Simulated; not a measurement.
# CH2Ga (doublet): wave-function methods side by side at a displaced geometry (v2), cc-pVDZ

How much of the correlation energy of CH2Ga (doublet) does each wave-function method recover here?

Program: an electronic-structure code, Gaussian basis. Level of theory: cc-pVDZ, core rule «outside noble gas», up to 15 orbitals frozen. These are calculated values, not measurements.

To be run: UHF; CCSD(T) on ROHF; CCSD(T) on UHF; BCCD(T) on ROHF; CISD; CCSDT(Q) on ROHF; CCSDT(Q) on UHF; CASSCF and MRCISD+Q, 9 electrons in 10 orbitals; CASSCF and MRCISD+Q(relaxed), 9 electrons in 10 orbitals; CASSCF and NEVPT2, 9 electrons in 10 orbitals.

26 further runs of the same task are left out: 4 for a known fault of the program, 8 that didn't finish, 14 set aside as unsound or not needed.

## (1) The geometry

The geometry is a PBE0/def2-TZVP stationary point (not a proven minimum) with its atoms shifted at random (size 0.100 Å). No spin-orbit coupling is included. The filled d shell of Ga may be among the frozen orbitals whatever the setting's name suggests; the logs give the count.

4 atoms, charge 0, spin multiplicity 2.

Atoms are counted from 1 here; the program's logs count them from 0.

Bond lengths: C1–Ga2 2.010 Å, C1–H3 1.119 Å, C1–H4 1.043 Å. Angles: Ga2–C1–H3 123.6°, Ga2–C1–H4 127.7°, H3–C1–H4 107.7°.

In the tables R marks a restricted open-shell determinant and U an unrestricted one; 'valence' is the active space of 9 electrons in 10 orbitals; energies count from the table's Hartree-Fock row.

## (2) UHF

in.yaml

```yaml
crystal:
  periodic: [false, false, false]
  atoms:
    - {symbol: C, position_ang: [0.138385, -0.005727, 1.652512]}
    - {symbol: Ga, position_ang: [-0.026489, 0.002647, -0.350797]}
    - {symbol: H, position_ang: [0.050131, -0.929486, 2.278123]}
    - {symbol: H, position_ang: [0.133240, 0.814663, 2.296337]}
basis:
  gaussian: {orbitals: cc-pVDZ}
magnetization: {spin_polarized: true, initial_magnetization: 1}
hamiltonian: {xc: hf}
output: {orbitals: {seedname: orbitals}}
```

Launch:

```sh
$ dft run in.yaml --threads 1 --pin off --events-out ev --progress --plain --max-ram 2393MiB
```

What it wrote:

```text
Functional definition: HF
  name "HF"
  cite "Fock, Z. Phys. 61, 126 (1930) doi:10.1007/BF01340294"
  parent pbe
  exchange = exact_x
  correlation = 0
542 factors; integrals over basis functions are off by at most 1.2e-3 eV
mean field evaluation 1: about -53390.0168 eV, gradient 1.9e1 eV
mean field evaluation 2: about -53390.0373 eV, gradient 1.9e1 eV
mean field evaluation 4: about -53393.2364 eV, gradient 2.9e0 eV
mean field evaluation 8: about -53393.8291 eV, gradient 3.2e-1 eV
mean field evaluation 16: about -53393.8423 eV, gradient 1.3e-5 eV
mean field evaluation 32: about -53393.8344 eV, gradient 1.2e-1 eV
mean field evaluation 64: about -53390.4435 eV, gradient 7.4e0 eV
mean field evaluation 96: about -53393.2010 eV, gradient 2.5e0 eV
mean field evaluation 128: about -53393.8415 eV, gradient 6.3e-2 eV
mean field evaluation 160: about -53393.8423 eV, gradient 1.0e-2 eV
mean field -53393.84230307 eV, -1962.1875129918 hartree, gradient 9.1e-6 eV, S^2 0.779328; 1 other end points of the search recorded, 0 dependent functions left out
reference -53393.84230307 eV, -1962.1875129918 hartree; 20, 19 occupied and 31, 32 virtual orbitals, 542 factors
Total energy: -53393.84230307 eV, -1962.1875129918 hartree
```

Wall time 3.1 s (1 thread of Arm Neoverse N1, shared host).

From the report: ⟨S²⟩ of the determinant 0.779 (pure doublet: 0.75).

## (3) CCSD(T) on ROHF

in.yaml: that of step 2 with these lines changed.

```diff
@@ -9,4 +9,3 @@
   gaussian: {orbitals: cc-pVDZ}
-magnetization: {spin_polarized: true, initial_magnetization: 1}
-hamiltonian: {xc: hf}
-output: {orbitals: {seedname: orbitals}}
+magnetization: {spin_polarized: false, initial_magnetization: 1}
+correlation: {method: ccsd_t, electrons: outside_noble_gas}
```

Same command.

What it wrote:

```text
Functional definition: HF
  name "HF"
  cite "Fock, Z. Phys. 61, 126 (1930) doi:10.1007/BF01340294"
  parent pbe
  exchange = exact_x
  correlation = 0
542 factors; integrals over basis functions are off by at most 1.2e-3 eV
mean field evaluation 1: about -53389.5461 eV, gradient 2.6e1 eV
mean field evaluation 2: about -53389.5662 eV, gradient 2.6e1 eV
mean field evaluation 4: about -53393.0673 eV, gradient 3.7e0 eV
mean field evaluation 8: about -53393.6621 eV, gradient 1.2e0 eV
mean field evaluation 16: about -53393.7420 eV, gradient 2.9e-6 eV
mean field evaluation 32: about -53391.1816 eV, gradient 8.0e0 eV
mean field evaluation 64: about -53391.6680 eV, gradient 1.1e0 eV
mean field evaluation 96: about -53383.7722 eV, gradient 1.0e0 eV
mean field evaluation 128: about -53389.9331 eV, gradient 5.0e-1 eV
mean field evaluation 160: about -53386.9070 eV, gradient 5.5e-3 eV
mean field evaluation 192: about -53389.4752 eV, gradient 1.5e0 eV
mean field evaluation 224: about -53388.8741 eV, gradient 8.4e-1 eV
mean field -53393.74202369 eV, -1962.1838277922 hartree, gradient 2.2e-6 eV, S^2 0.750000; 4 other end points of the search recorded, 0 dependent functions left out
mean field evaluation 256: about -53393.8414 eV, gradient 7.1e-2 eV
mean field evaluation 288: about -53392.3453 eV, gradient 3.9e-1 eV
determinant -53393.74202369 eV, -1962.1838277922 hartree, with singles and doubles -53399.05841843 eV, -1962.3792016955 hartree
determinant -53391.67486836 eV, -1962.1078612352 hartree, with singles and doubles -53397.68255865 eV, -1962.3286397810 hartree
15 core orbitals not correlated: weight in the atoms' cores, before any rotation towards them, 0.995 or more for the frozen orbitals, at most 0.004 for the correlated occupied ones
reference -53393.74202369 eV, -1962.1838277922 hartree; 5, 4 occupied and 31, 32 virtual orbitals, 542 factors
second order -4.40179673 eV of doubles, -0.05677489 eV of singles
cycle   1  -5.31649371 eV  change   -9.9e-5 eV  update   1.6e-3
cycle   2  -5.31690318 eV  change   -4.1e-4 eV  update   1.4e-3
cycle   3  -5.31685584 eV  change    4.7e-5 eV  update   7.3e-4
cycle   4  -5.31691492 eV  change   -5.9e-5 eV  update   4.2e-4
cycle   5  -5.31724381 eV  change   -3.3e-4 eV  update   1.6e-4
cycle   6  -5.31723687 eV  change    6.9e-6 eV  update   7.0e-5
cycle   7  -5.31713494 eV  change    1.0e-4 eV  update   2.6e-5
cycle   8  -5.31712832 eV  change    6.6e-6 eV  update   8.1e-6
perturbative correction -0.13098142 eV, -0.0048134783 hartree
Total energy: -53399.19013342 eV, -1962.3840421321 hartree
```

Wall time 7 s (1 thread of Arm Neoverse N1, shared host).

From the report: correlation -5.4481 eV; T1 0.019; largest double amplitude 0.09.

## (4) CCSD(T) on UHF

in.yaml: that of step 3 with these lines changed.

```diff
@@ -9,3 +9,3 @@
   gaussian: {orbitals: cc-pVDZ}
-magnetization: {spin_polarized: false, initial_magnetization: 1}
+magnetization: {spin_polarized: true, initial_magnetization: 1}
 correlation: {method: ccsd_t, electrons: outside_noble_gas}
```

Launched as before.

What it wrote:

```text
Functional definition: HF
  name "HF"
  cite "Fock, Z. Phys. 61, 126 (1930) doi:10.1007/BF01340294"
  parent pbe
  exchange = exact_x
  correlation = 0
542 factors; integrals over basis functions are off by at most 1.2e-3 eV
mean field evaluation 1: about -53390.0168 eV, gradient 1.9e1 eV
mean field evaluation 2: about -53390.0373 eV, gradient 1.9e1 eV
mean field evaluation 4: about -53393.2364 eV, gradient 2.9e0 eV
mean field evaluation 8: about -53393.8291 eV, gradient 3.2e-1 eV
mean field evaluation 16: about -53393.8423 eV, gradient 1.3e-5 eV
mean field evaluation 32: about -53393.8406 eV, gradient 7.4e-2 eV
mean field evaluation 64: about -53393.8336 eV, gradient 1.5e-1 eV
mean field evaluation 96: about -53392.3454 eV, gradient 3.9e-1 eV
mean field evaluation 128: about -53391.6041 eV, gradient 6.3e0 eV
mean field evaluation 160: about -53392.3469 eV, gradient 8.7e-2 eV
mean field evaluation 192: about -53392.1970 eV, gradient 7.7e-3 eV
mean field evaluation 224: about -53389.9581 eV, gradient 6.2e-1 eV
mean field evaluation 256: about -53390.9928 eV, gradient 1.4e0 eV
mean field evaluation 288: about -53390.5686 eV, gradient 6.1e-2 eV
mean field evaluation 320: about -53393.8138 eV, gradient 3.1e-1 eV
mean field evaluation 352: about -53391.4879 eV, gradient 1.0e-2 eV
mean field evaluation 384: about -53390.7624 eV, gradient 6.7e-1 eV
mean field evaluation 416: about -53390.1388 eV, gradient 3.0e0 eV
mean field evaluation 448: about -53386.7609 eV, gradient 4.8e0 eV
mean field evaluation 480: about -53391.4879 eV, gradient 5.2e-4 eV
mean field -53393.84230307 eV, -1962.1875129918 hartree, gradient 1.5e-6 eV, S^2 0.779326; 14 other end points of the search recorded, 0 dependent functions left out
determinant -53393.84230307 eV, -1962.1875129918 hartree, with singles and doubles -53399.06038956 eV, -1962.3792741331 hartree
determinant -53392.34762354 eV, -1962.1325845320 hartree, with singles and doubles -53397.64691133 eV, -1962.3273297665 hartree
determinant -53392.19697770 eV, -1962.1270483994 hartree, with singles and doubles -53397.61282795 eV, -1962.3260772253 hartree
determinant -53392.19377193 eV, -1962.1269305896 hartree, with singles and doubles -53398.01458540 eV, -1962.3408415392 hartree
determinant -53391.99932750 eV, -1962.1197848888 hartree, with singles and doubles -53396.60861896 eV, -1962.2891732257 hartree
determinant -53391.48787553 eV, -1962.1009893753 hartree, with singles and doubles -53396.38239141 eV, -1962.2808595165 hartree
determinant -53391.06579261 eV, -1962.0854781144 hartree, with singles and doubles -53396.20505099 eV, -1962.2743423760 hartree
determinant -53390.75562646 eV, -1962.0740797184 hartree, with singles and doubles -53395.87702877 eV, -1962.2622877818 hartree
determinant -53390.56913378 eV, -1962.0672262387 hartree, with singles and doubles -53395.63574743 eV, -1962.2534208563 hartree
15 core orbitals not correlated: weight in the atoms' cores, before any rotation towards them, 0.994 or more for the frozen orbitals, at most 0.004 for the correlated occupied ones
reference -53393.84230307 eV, -1962.1875129918 hartree; 5, 4 occupied and 31, 32 virtual orbitals, 542 factors
second order -4.34481537 eV of doubles, -0.00000000 eV of singles
cycle   1  -5.21847896 eV  change   -3.9e-4 eV  update   1.4e-3
cycle   2  -5.21873863 eV  change   -2.6e-4 eV  update   1.0e-3
cycle   3  -5.21872180 eV  change    1.7e-5 eV  update   5.8e-4
cycle   4  -5.21859001 eV  change    1.3e-4 eV  update   2.7e-4
cycle   5  -5.21888445 eV  change   -2.9e-4 eV  update   1.1e-4
cycle   6  -5.21898999 eV  change   -1.1e-4 eV  update   7.3e-5
cycle   7  -5.21895465 eV  change    3.5e-5 eV  update   5.5e-5
cycle   8  -5.21892413 eV  change    3.1e-5 eV  update   2.7e-5
cycle   9  -5.21891651 eV  change    7.6e-6 eV  update   1.2e-5
cycle  10  -5.21892145 eV  change   -4.9e-6 eV  update   5.4e-6
perturbative correction -0.12920495 eV, -0.0047481942 hartree
Total energy: -53399.19042947 eV, -1962.3840530118 hartree
```

It took 14 s on 1 thread of Arm Neoverse N1, shared host.

From the report: ⟨S²⟩ of the determinant 0.779 (pure doublet: 0.75); correlation -5.3481 eV; T1 0.021; largest double amplitude 0.09.

## (5) BCCD(T) on ROHF

in.yaml: that of step 4 with these lines changed.

```diff
@@ -9,3 +9,3 @@
   gaussian: {orbitals: cc-pVDZ}
-magnetization: {spin_polarized: true, initial_magnetization: 1}
-correlation: {method: ccsd_t, electrons: outside_noble_gas}
+magnetization: {spin_polarized: false, initial_magnetization: 1}
+correlation: {method: bccd_t, electrons: outside_noble_gas}
```

Same command.

What it wrote:

```text
Functional definition: HF
  name "HF"
  cite "Fock, Z. Phys. 61, 126 (1930) doi:10.1007/BF01340294"
  parent pbe
  exchange = exact_x
  correlation = 0
542 factors; integrals over basis functions are off by at most 1.2e-3 eV
mean field evaluation 1: about -53389.5461 eV, gradient 2.6e1 eV
mean field evaluation 2: about -53389.5662 eV, gradient 2.6e1 eV
mean field evaluation 4: about -53393.0673 eV, gradient 3.7e0 eV
mean field evaluation 8: about -53393.6621 eV, gradient 1.2e0 eV
mean field evaluation 16: about -53393.7420 eV, gradient 2.9e-6 eV
mean field evaluation 32: about -53391.1816 eV, gradient 8.0e0 eV
mean field evaluation 64: about -53391.6680 eV, gradient 1.1e0 eV
mean field evaluation 96: about -53383.7722 eV, gradient 1.0e0 eV
mean field evaluation 128: about -53389.9331 eV, gradient 5.0e-1 eV
mean field evaluation 160: about -53386.9070 eV, gradient 5.5e-3 eV
mean field evaluation 192: about -53389.4752 eV, gradient 1.5e0 eV
mean field evaluation 224: about -53388.8741 eV, gradient 8.4e-1 eV
mean field -53393.74202369 eV, -1962.1838277922 hartree, gradient 2.2e-6 eV, S^2 0.750000; 4 other end points of the search recorded, 0 dependent functions left out
mean field evaluation 256: about -53393.8414 eV, gradient 7.1e-2 eV
mean field evaluation 288: about -53392.3453 eV, gradient 3.9e-1 eV
determinant -53393.74202369 eV, -1962.1838277922 hartree, with singles and doubles -53399.05841843 eV, -1962.3792016955 hartree
determinant -53391.67486836 eV, -1962.1078612352 hartree, with singles and doubles -53397.68255865 eV, -1962.3286397810 hartree
15 core orbitals not correlated: weight in the atoms' cores, before any rotation towards them, 0.995 or more for the frozen orbitals, at most 0.004 for the correlated occupied ones
reference -53393.74202369 eV, -1962.1838277922 hartree; 5, 4 occupied and 31, 32 virtual orbitals, 542 factors
second order -4.40179673 eV of doubles, -0.05677489 eV of singles
cycle   1  -5.31404482 eV  change    2.3e-3 eV  update   3.4e-3
cycle   2  -5.31345994 eV  change    5.8e-4 eV  update   1.9e-3
cycle   3  -5.31256310 eV  change    9.0e-4 eV  update   1.5e-3
cycle   4  -5.31276067 eV  change   -2.0e-4 eV  update   1.0e-3
cycle   5  -5.31292349 eV  change   -1.6e-4 eV  update   6.4e-4
cycle   6  -5.31288555 eV  change    3.8e-5 eV  update   2.8e-4
cycle   7  -5.31288437 eV  change    1.2e-6 eV  update   1.3e-4
cycle   8  -5.31285604 eV  change    2.8e-5 eV  update   6.1e-5
cycle   9  -5.31285728 eV  change   -1.2e-6 eV  update   3.2e-5
cycle  10  -5.31286209 eV  change   -4.8e-6 eV  update   1.3e-5
cycle  11  -5.31286382 eV  change   -1.7e-6 eV  update   5.3e-6
perturbative correction -0.13580028 eV, -0.0049905681 hartree
Total energy: -53399.19068778 eV, -1962.3840625044 hartree
```

Run time: 7.5 s. Hardware: 1 thread of Arm Neoverse N1, shared host.

From the report: correlation -5.4487 eV; largest double amplitude 0.09.

## (6) CISD

in.yaml: that of step 5 with these lines changed.

```diff
@@ -10,2 +10,2 @@
 magnetization: {spin_polarized: false, initial_magnetization: 1}
-correlation: {method: bccd_t, electrons: outside_noble_gas}
+correlation: {active_space: {ras: {orbitals: [4, 1, 31], electrons: 9, max_holes: 2, max_particles: 2}, fixed_orbitals: true}}
```

Same command.

What it wrote:

```text
Functional definition: HF
  name "HF"
  cite "Fock, Z. Phys. 61, 126 (1930) doi:10.1007/BF01340294"
  parent pbe
  exchange = exact_x
  correlation = 0
542 factors; integrals over basis functions are off by at most 1.2e-3 eV
mean field evaluation 1: about -53389.5461 eV, gradient 2.6e1 eV
mean field evaluation 2: about -53389.5662 eV, gradient 2.6e1 eV
mean field evaluation 4: about -53393.0673 eV, gradient 3.7e0 eV
mean field evaluation 8: about -53393.6621 eV, gradient 1.2e0 eV
mean field evaluation 16: about -53393.7420 eV, gradient 2.9e-6 eV
mean field evaluation 32: about -53393.3767 eV, gradient 4.0e0 eV
mean field -53393.74202369 eV, -1962.1838277922 hartree, gradient 2.2e-6 eV, S^2 0.750000; 3 other end points of the search recorded, 0 dependent functions left out
reference -53393.74202369 eV, -1962.1838277922 hartree; 20, 19 occupied and 31, 32 virtual orbitals, 542 factors
state -53398.68097603 eV, -1962.3653309431 hartree
Total energy: -53398.68097603 eV, -1962.3653309431 hartree
```

Run time: 3 s. Hardware: 1 thread of Arm Neoverse N1, shared host.

From the report: 40,956 determinants.

## (7) CCSDT(Q) on ROHF

in.yaml: that of step 6 with these lines changed.

```diff
@@ -10,2 +10,2 @@
 magnetization: {spin_polarized: false, initial_magnetization: 1}
-correlation: {active_space: {ras: {orbitals: [4, 1, 31], electrons: 9, max_holes: 2, max_particles: 2}, fixed_orbitals: true}}
+correlation: {method: ccsdt_q, electrons: outside_noble_gas}
```

Same command.

What it wrote:

```text
Functional definition: HF
  name "HF"
  cite "Fock, Z. Phys. 61, 126 (1930) doi:10.1007/BF01340294"
  parent pbe
  exchange = exact_x
  correlation = 0
984 factors; integrals over basis functions are off by at most 2.1e-7 eV
mean field evaluation 1: about -53389.5418 eV, gradient 2.6e1 eV
mean field evaluation 2: about -53389.5633 eV, gradient 2.6e1 eV
mean field evaluation 4: about -53393.0664 eV, gradient 3.7e0 eV
mean field evaluation 8: about -53393.6621 eV, gradient 1.2e0 eV
mean field evaluation 16: about -53393.7421 eV, gradient 2.9e-6 eV
mean field evaluation 32: about -53391.1810 eV, gradient 8.0e0 eV
mean field evaluation 64: about -53391.6710 eV, gradient 9.6e-1 eV
mean field evaluation 96: about -53383.7755 eV, gradient 1.5e0 eV
mean field evaluation 128: about -53389.9347 eV, gradient 1.9e-1 eV
mean field evaluation 160: about -53386.9071 eV, gradient 1.2e-3 eV
mean field evaluation 192: about -53389.5653 eV, gradient 1.1e0 eV
mean field evaluation 224: about -53388.8754 eV, gradient 9.0e-1 eV
mean field -53393.74211162 eV, -1962.1838310239 hartree, gradient 2.1e-6 eV, S^2 0.750000; 4 other end points of the search recorded, 0 dependent functions left out
mean field evaluation 256: about -53393.8036 eV, gradient 5.2e-1 eV
mean field evaluation 288: about -53392.1145 eV, gradient 3.1e0 eV
determinant -53393.74211162 eV, -1962.1838310239 hartree, with singles and doubles -53399.05850441 eV, -1962.3792048551 hartree
determinant -53391.67495260 eV, -1962.1078643308 hartree, with singles and doubles -53397.68264367 eV, -1962.3286429057 hartree
15 core orbitals not correlated: weight in the atoms' cores, before any rotation towards them, 0.995 or more for the frozen orbitals, at most 0.004 for the correlated occupied ones
reference -53393.74211162 eV, -1962.1838310239 hartree; 5, 4 occupied and 31, 32 virtual orbitals, 984 factors
second order -4.40181200 eV of doubles, -0.05677478 eV of singles
cycle   1  -5.05561668 eV  change   -6.0e-1 eV  update   7.5e-2
cycle   2  -5.42125210 eV  change   -3.7e-1 eV  update   3.4e-2
cycle   3  -5.47424843 eV  change   -5.3e-2 eV  update   1.5e-2
cycle   4  -5.46615903 eV  change    8.1e-3 eV  update   6.1e-3
cycle   5  -5.46730011 eV  change   -1.1e-3 eV  update   3.6e-3
cycle   6  -5.46886599 eV  change   -1.6e-3 eV  update   2.4e-3
cycle   7  -5.46905411 eV  change   -1.9e-4 eV  update   1.7e-3
cycle   8  -5.46996998 eV  change   -9.2e-4 eV  update   1.3e-3
cycle   9  -5.47058535 eV  change   -6.2e-4 eV  update   9.3e-4
cycle  10  -5.46973740 eV  change    8.5e-4 eV  update   6.0e-4
cycle  11  -5.46995150 eV  change   -2.1e-4 eV  update   3.2e-4
cycle  12  -5.46999092 eV  change   -3.9e-5 eV  update   1.8e-4
cycle  13  -5.47019370 eV  change   -2.0e-4 eV  update   8.6e-5
cycle  14  -5.47022622 eV  change   -3.3e-5 eV  update   3.6e-5
cycle  15  -5.47020342 eV  change    2.3e-5 eV  update   1.7e-5
cycle  16  -5.47019004 eV  change    1.3e-5 eV  update   8.7e-6
cycle  17  -5.47018260 eV  change    7.4e-6 eV  update   4.2e-6
cycle  18  -5.47018082 eV  change    1.8e-6 eV  update   2.2e-6
cycle  19  -5.47018192 eV  change   -1.1e-6 eV  update   1.1e-6
cycle  20  -5.47018256 eV  change   -6.4e-7 eV  update   7.4e-7
perturbative correction -0.00812037 eV, -0.0002984182 hartree
Total energy: -53399.22041456 eV, -1962.3851549433 hartree
```

Wall time 42 s (1 thread of Arm Neoverse N1, shared host); peak memory 0.28 GiB.

From the report: correlation -5.4783 eV; T1 0.020; largest double amplitude 0.09.

[end of part 1 of 2]
